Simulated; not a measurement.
**NaEuC4: a trial structure relaxed**

The task: take a trial cell of NaEuC4 to zero force and stress.

Computed with an electronic-structure code (DFT PBE, scalar-relativistic, plane waves, PAW, unless a step's input says otherwise).

### 1 The structure to begin with

Symmetry: F-43m, No. 216, cubic system. The conventional cell has a = 7.167 Å, b = 7.167 Å, c = 7.167 Å, α = 90.00°, β = 90.00°, γ = 90.00°. Na (site symmetry -43m) is surrounded by 12 C at 2.97 Å and 4 Eu at 3.10 Å. Around Eu (site symmetry -43m) lie 12 C at 2.97 Å and 4 Na at 3.10 Å. Around C (site symmetry 3m) lie 6 C at 2.53 to 2.54 Å and 3 Eu at 2.97 Å and 3 Na at 2.97 Å.

Coordinates:

```
CELL_PARAMETERS angstrom
0.00000 3.58366 3.58366
3.58366 0.00000 3.58366
3.58366 3.58366 0.00000
ATOMIC_POSITIONS crystal
Na 0.00000 0.00000 0.00000
Eu 0.75000 0.75000 0.75000
C 0.37534 0.37534 0.87397
C 0.87397 0.37534 0.37534
C 0.37534 0.87397 0.37534
C 0.37534 0.37534 0.37534
```

Recipe of the guess: species swapped into a database cell of TbInCu4 (F-43m, No. 216), with Na on the Tb sites, Eu on the In sites and C on the Cu sites. The dimensions are guesses.

### 2 Probe: one point on a coarse mesh

The input, input.yaml:

```yaml
crystal:
  lattice:
    - [0.0, 3.5836551, 3.5836551]
    - [3.5836551, 0.0, 3.5836551]
    - [3.5836551, 3.5836551, 0.0]
  atoms:
    - { symbol: Na, position: [0.0, 0.0, 0.0] }
    - { symbol: Eu, position: [0.75, 0.75, 0.75], spin: 7.0 }
    - { symbol: C, position: [0.37534295, 0.37534295, 0.87397116] }
    - { symbol: C, position: [0.87397116, 0.37534295, 0.37534295] }
    - { symbol: C, position: [0.37534295, 0.87397116, 0.37534295] }
    - { symbol: C, position: [0.37534295, 0.37534295, 0.37534295] }
basis:
  ecutwfc: 420
kpoints:
  mp_grid: { grid: [4, 4, 4] }
hamiltonian:
  xc: pbe
scf:
  occupations: { method: gaussian, width: 0.1 }
  lower_state_search: "off"
output:
  forces: true
  stress: true
  eigenvalues: true
  populations: true
magnetization:
  spin_polarized: true
```

Command:

```console
dft run input.yaml --threads 1 --pin off --max-ram 2560MiB --backend cpu --events-out ev --progress --plain --runs-dir out
```

What it wrote, shortened:

```text
Warning: RAYON_NUM_THREADS=1 ignored (pool sized by the plan → 1); use --threads N
Eu: projections on atomic orbitals take those of the free atom [Kr 4d10] 4f7 5s2 5p6 5d0 6s2, of charge +0.00 (hamiltonian.pseudopotentials.projection_atoms); the dataset's partial waves leave at most 1.0e-3 of an orbital's norm unspanned inside its sphere
[...]
Pseudopotentials: kind: paw
Pseudopotential: Na, paw, valence charge 9, recommended cutoff 420 eV (normal), Na.paw
Pseudopotential: Eu, paw, valence charge 17, recommended cutoff 420 eV (normal), Eu.paw
Pseudopotential: C, paw, valence charge 4, recommended cutoff 420 eV (normal), C.paw
Functional definition: PBE
[...]
Crystal: 6 atoms, lattice volume = 92.047 Å³
Basis set: ecut = 420 eV, 1807 PW (Γ), exchange–correlation on 72×72×72 points (8 copies of the dense FFT grid, shifted against one another)
Bands: 31, of which v1, the nominal top of the filled ones, is band 21 counted from 1 (20 counted from 0)
Symmetry: 24 space group operations
Space group: F-43m (ITA 216), of the structure as read, at distance tolerance 4.5e-5 Å
Magnetic group: BNS 216.74 (UNI 1576), of the structure as read, at distance tolerance 4.5e-5 Å
k-points: 8 of 64 (time reversal used)
[...]
Starting moments: Σ|m| = 7 μB on 1 of 6 sites
[...]
SCF converged after 18 iterations
Magnetization: 7.8532 μB (24.9266 up, 17.0734 down)
Absolute magnetization: 7.8532 μB (∫|ρ↑−ρ↓|, with the PAW one-centre terms)
Spin contamination: 0.0156 ħ² per cell (⟨S²⟩ above its minimum at these occupations)
Per-site moments (μB) at R_I (Å): [(0.01882720649722318, 1.226013488384604), (6.6084425262114435, 1.2254020664482972), (0.21074429466499303, 1.0424182384001455), (0.21074429466499314, 1.0424182384001455), (0.210744294664993, 1.0424182384001455), (0.21074429466499275, 1.0424182384001455)]
Free energy (F): -11241.485022 eV
[...]
E sigma→0 (E₀):  -11241.470278 eV
Entropy (-TS):   -0.029487 eV (-4.915 meV/atom)
Fermi energy:    7.340265 eV
[...]
--- Forces (eV/Å), atoms counted from 1 ---
  atom   1  Na     0.00000000    -0.00000000     0.00000000
  atom   2  Eu    -0.00000000     0.00000000    -0.00000000
  atom   3  C     -0.41850692    -0.41850692     0.41850692
  atom   4  C      0.41850692    -0.41850692    -0.41850692
  atom   5  C     -0.41850692     0.41850692    -0.41850692
  atom   6  C      0.41850692     0.41850692     0.41850692
[...]
--- Stress (GPa, compression-positive) ---
      -16.785335       0.000000      -0.000000
        0.000000     -16.785335       0.000000
       -0.000000       0.000000     -16.785335
  P = ⅓ Tr σ = -16.7853 GPa (-167.853 kbar)
--- Band table (eV; the first three rows and the last of 16) ---
[...]
--- Löwdin populations: 6 sites ---
  site symbol       q [e]    m [muB]
     0     Na      8.2688     0.0038
     1     Eu     16.6826     6.8147
     2      C      4.2451     0.2553
     3      C      4.2451     0.2553
     4      C      4.2451     0.2553
     5      C      4.2451     0.2553
  spilling = 0.001625 (of n_electrons = 42.000000)
```

Run time: 8.3 s. Hardware: 1 thread of Arm Neoverse V2, shared host; peak memory 0.34 GiB.

By site:

| atom | moment in the atom's sphere (μB) | Löwdin electrons |
| --- | --- | --- |
| Na1 | 0.02 | 8.27 |
| Eu2 | 6.61 | 16.68 |
| C3 | 0.21 | 4.25 |
| C4 | 0.21 | 4.25 |
| C5 | 0.21 | 4.25 |
| C6 | 0.21 | 4.25 |

The probe gives pressure -16.8 GPa, largest force 0.72 eV/Å, gap on this mesh none (metal). A cheap, loose relaxation comes first.

### 3 Coarse relaxation

input.yaml, as its differences from that of step 2:

```diff
@@ -28 +28,6 @@
   spin_polarized: true
+relax:
+  adjacent_minimum: "off"
+  f_tol: 0.04
+  max_steps: 70
+  cell: { stress_tol: 0.4 }
```

Command:

```console
dft run input.yaml --threads 1 --pin off --max-ram 2560MiB --backend cpu --events-out ev --progress --plain --runs-dir out
```

What it wrote:

```text
Warning: RAYON_NUM_THREADS=1 ignored (pool sized by the plan → 1); use --threads N
Eu: projections on atomic orbitals take those of the free atom [Kr 4d10] 4f7 5s2 5p6 5d0 6s2, of charge +0.00 (hamiltonian.pseudopotentials.projection_atoms); the dataset's partial waves leave at most 1.0e-3 of an orbital's norm unspanned inside its sphere
Engine: dft, aarch64-unknown-linux-gnu
[... 5 set-up lines as earlier in the session ...]
  parameter kappa = 0.804
  parameter beta = 0.06672455060314922
  exchange = pbe_x(kappa = kappa, mu = beta*pi^2/3)
  correlation = pbe_c(beta = beta)
Crystal: 6 atoms, lattice volume = 92.047 Å³
Basis set: ecut = 420 eV, 1807 PW (Γ), exchange–correlation on 72×72×72 points (8 copies of the dense FFT grid, shifted against one another)
Bands: 31, of which v1, the nominal top of the filled ones, is band 21 counted from 1 (20 counted from 0)
[... 2 set-up lines as earlier in the session ...]
Magnetic group: BNS 216.74 (UNI 1576), of the structure as read, at distance tolerance 4.5e-5 Å
k-points: 8 of 64 (time reversal used)
Non-local potential: Na, projectors of the file, l = 0: 3, l = 1: 2, l = 2: 1
Non-local potential: Eu, projectors of the file, l = 0: 3, l = 1: 2, l = 2: 2, l = 3: 3
Non-local potential: C, projectors of the file, l = 0: 2, l = 1: 2, l = 2: 1
PAW form: soft (Blöchl's): semilocal exchange-correlation on the pseudo side does not see the compensation charge
PAW one-centre angular grid: Na, 110 points (default); XC on 64 Gauss nodes
PAW one-centre angular grid: Eu, 590 points (default); XC on 64 Gauss nodes
PAW one-centre angular grid: C, 110 points (default); XC on 64 Gauss nodes
Initial density: superposition of atomic densities (chi_scale 0.1, normalization cell, long waves kept (reshape's long-wave potential 0.01 eV rms))
Starting moments: Σ|m| = 7 μB on 1 of 6 sites
Initial wavefunctions: pseudopotential atomic-orbital guess
Functional: x = pbe(κ = 0.804, μ = 0.2195149727645171), c = pbe(β = 0.06672455060314922)
SCF iter   1: F=—  HF=-11240.666084 eV  |F-HF|=—  |Δ(HF+E_count)|=         —  Δρ=1.69e-1 (↑1.66e-1 ↓1.69e-1)  dr2=1.06e2  dr2_m=3.50e0  M=3.158 μB ∫|m|=4.131 μB  β_m=0.30  ethr=3.10e-3  ⟨swp⟩=5.6  Hψ=1722  notcnv=0
preconditioner: auto → Kerker (q_TF=auto, 2.394 Å⁻¹)  [metal: Δε(μ)=0.009 eV  Ē_g=8.966 eV  σ=0.100 eV  W_gap=0.05  n_scr=14 (ndim 8)  ℏωp=21.9 eV  f_vac=0.000  D(μ)=25.68/eV (n_scr^D=536)]
spin=Collinear: Kerker preconditioning applied to the charge; magnetization (m = ρ↑ − ρ↓) channel mixes plain (no charge-response kernel on spin).
SCF iter   2: F=—  HF=-11289.075579 eV  |F-HF|=—  |Δ(HF+E_count)|=    4.84e1  Δρ=5.95e-1 (↑2.90e-1 ↓5.95e-1)  dr2=7.27e2  dr2_m=2.27e1  M=0.954 μB ∫|m|=0.954 μB  β_m=0.30  ethr=3.10e-3  ⟨swp⟩=4.3  Hψ=1500  notcnv=0  defer=42
SCF iter   3: F=—  HF=-11238.831180 eV  |F-HF|=—  |Δ(HF+E_count)|=    5.02e1  Δρ=2.50e-1 (↑2.50e-1 ↓2.15e-1)  dr2=1.37e0  dr2_m=4.54e1  M=7.177 μB ∫|m|=7.177 μB  β_m=1.00  ethr=3.10e-3  ⟨swp⟩=4.7  Hψ=1498  notcnv=0  defer=41
SCF iter   4: F=—  HF=-11231.219111 eV  |F-HF|=—  |Δ(HF+E_count)|=    7.61e0  Δρ=3.57e-2 (↑3.57e-2 ↓1.94e-2)  dr2=3.32e-1  dr2_m=5.87e-1  M=7.347 μB ∫|m|=7.347 μB  β_m=1.00  ethr=3.10e-3  ⟨swp⟩=3.3  Hψ=1307  notcnv=0  defer=31
SCF iter   5: F=—  HF=-11234.301532 eV  |F-HF|=—  |Δ(HF+E_count)|=    3.08e0  Δρ=4.63e-3 (↑4.63e-3 ↓2.60e-3)  dr2=1.73e-2  dr2_m=5.71e-3  M=7.346 μB ∫|m|=7.346 μB  β_m=0.30  ethr=7.91e-4  ⟨swp⟩=3.1  Hψ=1034  notcnv=0  defer=27
Mixer restart at iter 5: flushing history
spin-set hold released at iteration 5 (site moments contracting): the magnetisation degrees of freedom join the quasi-Newton model from the next iteration; the mixer history was flushed
SCF iter   6: F=—  HF=-11238.102763 eV  |F-HF|=—  |Δ(HF+E_count)|=    3.80e0  Δρ=1.39e-2 (↑1.39e-2 ↓6.52e-3)  dr2=2.87e-1  dr2_m=2.50e-2  M=7.535 μB ∫|m|=7.535 μB  β_m=0.65  ethr=4.12e-5  ⟨swp⟩=2.5  Hψ=1070  notcnv=0  defer=27
SCF iter   7: F=—  HF=-11253.924630 eV  |F-HF|=—  |Δ(HF+E_count)|=    1.58e1  Δρ=6.42e-1 (↑6.42e-1 ↓7.25e-2)  dr2=4.45e2  dr2_m=8.70e1  M=0.846 μB ∫|m|=0.868 μB  β_m=0.35  ethr=4.12e-5  ⟨swp⟩=5.6  Hψ=1897  notcnv=0  defer=48  recentre
SCF iter   8: F=—  HF=-11241.463464 eV  |F-HF|=—  |Δ(HF+E_count)|=    1.25e1  Δρ=8.38e-3 (↑8.38e-3 ↓6.61e-3)  dr2=1.74e-1  dr2_m=8.92e-3  M=7.645 μB ∫|m|=7.645 μB  β_m=0.42  ethr=4.12e-5  ⟨swp⟩=6.1  Hψ=1752  notcnv=0  defer=61
SCF iter   9: F=—  HF=-11241.476485 eV  |F-HF|=—  |Δ(HF+E_count)|=   1.30e-2  Δρ=3.64e-3 (↑1.83e-3 ↓3.64e-3)  dr2=1.27e-2  dr2_m=4.27e-3  M=7.617 μB ∫|m|=7.617 μB  β_m=0.71  ethr=4.12e-5  ⟨swp⟩=3.6  Hψ=933  notcnv=0  defer=42
SCF iter  10: F=—  HF=-11241.484012 eV  |F-HF|=—  |Δ(HF+E_count)|=   7.53e-3  Δρ=4.14e-3 (↑4.14e-3 ↓3.40e-4)  dr2=1.70e-2  dr2_m=3.85e-3  M=7.670 μB ∫|m|=7.670 μB  β_m=0.86  ethr=3.04e-5  ⟨swp⟩=2.7  Hψ=835  notcnv=0  defer=42
SCF iter  11: F=—  HF=-11241.486116 eV  |F-HF|=—  |Δ(HF+E_count)|=   2.10e-3  Δρ=6.53e-3 (↑6.53e-3 ↓1.82e-4)  dr2=4.48e-2  dr2_m=8.94e-3  M=7.688 μB ∫|m|=7.688 μB  β_m=0.93  ethr=3.04e-5  ⟨swp⟩=1.6  Hψ=500  notcnv=0  defer=42  recentre
SCF iter  12: F=—  HF=-11241.484955 eV  |F-HF|=—  |Δ(HF+E_count)|=   1.16e-3  Δρ=7.79e-4 (↑7.79e-4 ↓2.12e-4)  dr2=7.95e-4  dr2_m=1.67e-4  M=7.810 μB ∫|m|=7.810 μB  β_m=0.96  ethr=3.04e-5  ⟨swp⟩=1.9  Hψ=526  notcnv=0  defer=42
SCF iter  13: F=—  HF=-11241.485061 eV  |F-HF|=—  |Δ(HF+E_count)|=   1.06e-4  Δρ=6.71e-4 (↑6.71e-4 ↓1.33e-4)  dr2=3.81e-4  dr2_m=1.04e-4  M=7.847 μB ∫|m|=7.847 μB  β_m=0.83  ethr=1.89e-6  ⟨swp⟩=2.1  Hψ=822  notcnv=0  defer=42
SCF iter  14: F=—  HF=-11241.485034 eV  |F-HF|=—  |Δ(HF+E_count)|=   2.65e-5  Δρ=4.23e-4 (↑4.23e-4 ↓7.58e-5)  dr2=1.67e-4  dr2_m=4.11e-5  M=7.855 μB ∫|m|=7.855 μB  β_m=0.85  ethr=9.06e-7  ⟨swp⟩=2.0  Hψ=542  notcnv=0  defer=42
SCF iter  15: F=—  HF=-11241.485034 eV  |F-HF|=—  |Δ(HF+E_count)|=   4.90e-7  Δρ=3.29e-4 (↑3.29e-4 ↓5.60e-5)  dr2=1.13e-4  dr2_m=2.38e-5  M=7.853 μB ∫|m|=7.853 μB  β_m=0.93  ethr=3.97e-7  ⟨swp⟩=1.1  Hψ=455  notcnv=0  defer=42
SCF iter  16: F=—  HF=-11241.485021 eV  |F-HF|=—  |Δ(HF+E_count)|=   1.27e-5  Δρ=4.60e-5 (↑4.60e-5 ↓6.75e-6)  dr2=1.92e-6  dr2_m=4.64e-7  M=7.853 μB ∫|m|=7.853 μB  β_m=0.96  ethr=2.68e-7  ⟨swp⟩=1.1  Hψ=456  notcnv=0  defer=42
SCF iter  17: F=—  HF=-11241.485022 eV  |F-HF|=—  |Δ(HF+E_count)|=   7.34e-7  Δρ=2.68e-5 (↑2.68e-5 ↓8.33e-6)  dr2=7.30e-7  dr2_m=1.81e-7  M=7.854 μB ∫|m|=7.854 μB  β_m=0.95  ethr=4.58e-9  ⟨swp⟩=1.2  Hψ=497  notcnv=0  defer=42
iter 18 did not close the SCF: its close was put off until two iterations running show no level that it waits for move by more than its bar (scf_convergence_deferred on its scf_iter line)
SCF iter  18: F=-11241.485022 eV  HF=-11241.485022 eV  |F-HF|=3.73e-10  |Δ(HF+E_count)|=   1.64e-8  Δρ=1.38e-6 (↑1.38e-6 ↓1.09e-6)  dr2=1.17e-9  dr2_m=1.07e-9  M=7.853 μB ∫|m|=7.853 μB  β_m=0.98  ethr=2.38e-10  ⟨swp⟩=9.8  Hψ=2570  notcnv=0
iter 19 did not close the SCF: its close was put off until two iterations running show no level that it waits for move by more than its bar (scf_convergence_deferred on its scf_iter line)
SCF iter  19: F=-11241.485022 eV  HF=-11241.485022 eV  |F-HF|=8.88e-10  |Δ(HF+E_count)|=   1.92e-9  Δρ=1.06e-6 (↑1.06e-6 ↓4.28e-7)  dr2=1.10e-9  dr2_m=3.18e-10  M=7.853 μB ∫|m|=7.853 μB  β_m=0.99  ethr=2.78e-12  ⟨swp⟩=1.1  Hψ=1235  notcnv=0
SCF iter  20: F=-11241.485022 eV  HF=-11241.485022 eV  |F-HF|=4.01e-9  |Δ(HF+E_count)|=  3.27e-10  Δρ=1.89e-6 (↑1.89e-6 ↓2.85e-7)  dr2=3.75e-9  dr2_m=7.49e-10  M=7.853 μB ∫|m|=7.853 μB  ethr=2.61e-12  ⟨swp⟩=1.1  Hψ=1015  notcnv=0
SCF 1 converged in 20 iterations: F = -11241.485022 eV  dr2 = 3.75e-9
relax step   1: F+E_penalty+E_count = -11241.48502180 eV  Δ(F+E_penalty+E_count) = +0.000e0 eV  max|allowed force component| = 4.185e-1 eV/Å  Δτ_max = 0.0000 Å  P = -16.785 GPa  Ω = 92.047 Å³  (20 SCF iters, dr2 threshold 1.00e-7 eV, accepted)
[... from here on, the SCF cycles and remarks between the steps are left out ...]
relax step   2: F+E_penalty+E_count = -11243.17759376 eV  Δ(F+E_penalty+E_count) = -1.693e0 eV  max|allowed force component| = 1.635e0 eV/Å  Δτ_max = 0.0552 Å  P = -14.370 GPa  Ω = 79.228 Å³  energy of the carried Pulay correction = +1.689e-2 eV  (17 SCF iters, dr2 threshold 6.00e-7 eV, accepted)
relax step   3: F+E_penalty+E_count = -11247.04636442 eV  Δ(F+E_penalty+E_count) = -3.869e0 eV  max|allowed force component| = 2.952e0 eV/Å  Δτ_max = 0.1959 Å  P = -4.811 GPa  Ω = 67.613 Å³  energy of the carried Pulay correction = +3.454e-2 eV  (10 SCF iters, dr2 threshold 6.00e-7 eV, accepted)
relax step   4: F+E_penalty+E_count = -11249.47734238 eV  Δ(F+E_penalty+E_count) = -2.431e0 eV  max|allowed force component| = 2.154e0 eV/Å  Δτ_max = 0.1826 Å  P = -12.180 GPa  Ω = 79.386 Å³  energy of the carried Pulay correction = +1.666e-2 eV  (12 SCF iters, dr2 threshold 6.00e-7 eV, accepted)
relax step   5: F+E_penalty+E_count = -11248.95640876 eV  Δ(F+E_penalty+E_count) = +5.209e-1 eV  max|allowed force component| = 4.970e0 eV/Å  Δτ_max = 0.1986 Å  P = +15.787 GPa  Ω = 77.875 Å³  energy of the carried Pulay correction = +1.882e-2 eV  (12 SCF iters, dr2 threshold 6.00e-7 eV, rejected (line search))
relax step   6: F+E_penalty+E_count = -11250.24053285 eV  Δ(F+E_penalty+E_count) = -7.632e-1 eV  max|allowed force component| = 1.131e0 eV/Å  Δτ_max = 0.0469 Å  P = -5.058 GPa  Ω = 75.180 Å³  energy of the carried Pulay correction = +2.276e-2 eV  (12 SCF iters, accepted)
relax step   7: F+E_penalty+E_count = -11250.40231941 eV  Δ(F+E_penalty+E_count) = -1.618e-1 eV  max|allowed force component| = 1.175e-1 eV/Å  Δτ_max = 0.0357 Å  P = -0.471 GPa  Ω = 74.613 Å³  energy of the carried Pulay correction = +2.360e-2 eV  (12 SCF iters, dr2 threshold 6.00e-7 eV, accepted)
relax step   8: F+E_penalty+E_count = -11250.40373133 eV  Δ(F+E_penalty+E_count) = -1.412e-3 eV  max|allowed force component| = 1.448e-4 eV/Å  Δτ_max = 0.0036 Å  P = +0.004 GPa  Ω = 74.607 Å³  energy of the carried Pulay correction = +2.361e-2 eV  (6 SCF iters, dr2 threshold 6.00e-7 eV, accepted)
relax step   9: F+E_penalty+E_count = -11250.39005976 eV  Δ(F+E_penalty+E_count) = +1.367e-2 eV  max|allowed force component| = 2.401e-3 eV/Å  Δτ_max = 0.0000 Å  P = -0.214 GPa  Ω = 74.607 Å³  stress off target by 2.14e-1 GPa  SCF on the basis re-selected at this cell (its energy is not comparable with the rows above)  (8 SCF iters)
basis re-selected at this cell: Δ(F+E_penalty+E_count) = +1.367e-2 eV, ΔP = -0.219 GPa vs the last step (what re-selecting the basis moved, of the pressure what is left beyond the Pulay correction that the steps carried, after the strain that the cell walked since its last selection, with what the two solves' SCF thresholds leave and, on support functions, any second-order correction that the steps lacked; it is no measure of the basis error at this ecutwfc). The dense FFT grid was sized anew with the basis: this SCF ran on 32×32×32 points, the steps before it on 36×36×36, so part of this shift can come from that change (see relax.cell in the input reference). This SCF's stress stands 2.14e-1 GPa from its target on what of the cell is left free (relax.cell.stress_tol is 4.00e-1 GPa) and its largest allowed force component is 2.40e-3 eV/Å (relax.f_tol is 4.00e-2 eV/Å): within both
SCF converged after 8 iterations
Magnetization: 6.0000 μB (24.0000 up, 18.0000 down)
Absolute magnetization: 7.2211 μB (∫|ρ↑−ρ↓|, with the PAW one-centre terms)
Spin contamination: 0.4521 ħ² per cell (⟨S²⟩ above its minimum at these occupations)
Per-site moments (μB) at R_I (Å): [(0.02148216519883228, 1.1936358748689333), (6.4250644573470215, 1.1253738733618521), (-0.08468581728118589, 0.6453655364457789), (-0.08468581728118574, 0.6453655364457789), (-0.08468581728118592, 0.6453655364457793), (-0.08468581728118604, 0.6453655364457793)]
Free energy (F): -11250.390060 eV
Harris-Foulkes:  -11250.390060 eV  (|F-HF|=9.51e-10)
Internal energy: -11250.369360 eV  (E = F + TS)
E sigma→0 (E₀):  -11250.379710 eV
Entropy (-TS):   -0.020700 eV (-3.450 meV/atom)
Fermi energy:    9.252097 eV
--- Per-component energies (eV) ---
  E_band       = -171.022643
  E_kinetic    = 831.878561
  E_local      = -3467.896787  (includes V_loc(G=0)·N_el)
  E_nonlocal   = 678.831145
  E_hartree    = 1277.291633
  E_xc         = -413.204879
  E_vxc        = -497.223977  (∫ρ·V_xc dr)
  E_paw        = -7035.490138  (= ΣΔE_a)
  E_vpaw       = -271.196402  (= ΣTr[D̂ρ^β])
  E_aug_tail   = 0.000085  (compensation charges beyond the density's cutoff)
  E_ewald      = -3121.778980
  E_smearing   = -0.020700  (= −TS)
  E_closure    = 0.000000  (closes the sum)
  Σ components = -11250.390060   (vs F -11250.390060, Δ=0.00e0)
--- Forces (eV/Å), atoms counted from 1 ---
  atom   1  Na     0.00000000    -0.00000000    -0.00000000
  atom   2  Eu    -0.00000000     0.00000000     0.00000000
  atom   3  C     -0.00240056    -0.00240056     0.00240056
  atom   4  C      0.00240056    -0.00240056    -0.00240056
  atom   5  C     -0.00240056     0.00240056    -0.00240056
  atom   6  C      0.00240056     0.00240056     0.00240056
  max |Σ_I F_I| component: 7.41e-16 eV/Å
--- Stress (GPa, compression-positive) ---
       -0.214290       0.000000       0.000000
        0.000000      -0.214290      -0.000000
        0.000000      -0.000000      -0.214290
  P = ⅓ Tr σ = -0.2143 GPa (-2.143 kbar)
--- Band table (eV; the first three rows and the last of 16) ---
  k-point 0 ↑: bands = ["-43.1180", "-31.8731", "-15.0547", "-15.0547", "-15.0547", "-10.5897", "-10.5897", "-10.5897", "-10.1127", "0.8617", "0.8617", "0.8617", "3.6369", "6.9959", "6.9959", "7.9816", "7.9816", "7.9816", "8.6167", "8.7263", "8.7263", "8.7263", "8.9470", "8.9470", "8.9470", "13.8802", "13.8802", "13.8802", "15.3031", "15.7253", "15.7253"]
[... 3 lines left out ...]
--- Relaxed structure (8 steps of the walk, 7 accepted, 1 SCFs on fresh bases) ---
  F+E_penalty+E_count = -11250.39005976 eV   max|allowed force component| = 2.401e-3 eV/Å   (the final SCF, on the basis selected at the relaxed cell)
  cell:  # Å, volume = 74.6074 Å³
    - [-1.8622853550758718e-33, 3.3413139087029, 3.3413139087029]
    - [3.3413139087029, 7.633891115324442e-34, 3.3413139087029]
    - [3.3413139087029, 3.3413139087029, -4.346352004295642e-34]
  atoms:
    - { symbol: Na, position: [3.872523074760175e-18, -1.613553435266356e-19, -3.549813214887535e-18] }
    - { symbol: Eu, position: [0.75, 0.7499999999999998, 0.7500000000000001] }
    - { symbol: C, position: [0.41722683739066996, 0.41722683739066974, 0.7483194878279902] }
    - { symbol: C, position: [0.7483194878279902, 0.41722683739066974, 0.41722683739067] }
    - { symbol: C, position: [0.41722683739066974, 0.7483194878279902, 0.41722683739067] }
    - { symbol: C, position: [0.41722683739066985, 0.41722683739066985, 0.41722683739066985] }
--- Löwdin populations: 6 sites ---
  site symbol       q [e]    m [muB]
     0     Na      8.2319     0.0106
     1     Eu     16.8045     6.6557
     2      C      4.1959    -0.1680
     3      C      4.1959    -0.1680
     4      C      4.1959    -0.1680
     5      C      4.1959    -0.1680
  spilling = 0.004286 (of n_electrons = 42.000000)
```

Wall time 52 s (1 thread of Arm Neoverse V2, shared host); peak memory 0.36 GiB.

Step by step:

```csv
step,E - E(step 1) (eV/cell),largest force component (eV/Å),pressure (GPa),volume (Å³)
1,0.0000,0.4185,-16.79,92.05
2,-1.6926,1.6346,-14.37,79.23
3,-5.5613,2.9520,-4.81,67.61
4,-7.9923,2.1536,-12.18,79.39
5,-7.4714,4.9700,15.79,77.87
6,-8.7555,1.1307,-5.06,75.18
7,-8.9173,0.1175,-0.47,74.61
8,-8.9187,0.0001,0.00,74.61
9,-8.9050,0.0024,-0.21,74.61
```

Step 1 is the start. Step 9 repeats the geometry before it on a plane-wave basis chosen anew for that cell, so its energy need not be comparable with the rows above. Step 5 was tried and not accepted.

Lengths and angles in the start's conventional setting:

|  | before | after | change |
| --- | --- | --- | --- |
| a (Å) | 7.167 | 6.683 | -6.8 % |
| b (Å) | 7.167 | 6.683 | -6.8 % |
| c (Å) | 7.167 | 6.683 | -6.8 % |
| volume (Å³/atom) | 15.34 | 12.43 | -18.9 % |
| shortest distance (Å) | 2.527 | 1.565 | -38.1 % |
| space group (0.01 Å) | F-43m | F-43m | same |

The run keeps the 24 symmetry operations of the start, so it could not have lowered the symmetry.

By site:

| atom | moment in the atom's sphere (μB) | Löwdin electrons |
| --- | --- | --- |
| Na1 | 0.02 | 8.23 |
| Eu2 | 6.43 | 16.80 |
| C3 | -0.08 | 4.20 |
| C4 | -0.08 | 4.20 |
| C5 | -0.08 | 4.20 |
| C6 | -0.08 | 4.20 |

The Löwdin counts miss 0.18 of the 42 electrons, which the atomic orbitals do not span, so they are no charges.

(Continued in part 2 of 2.)
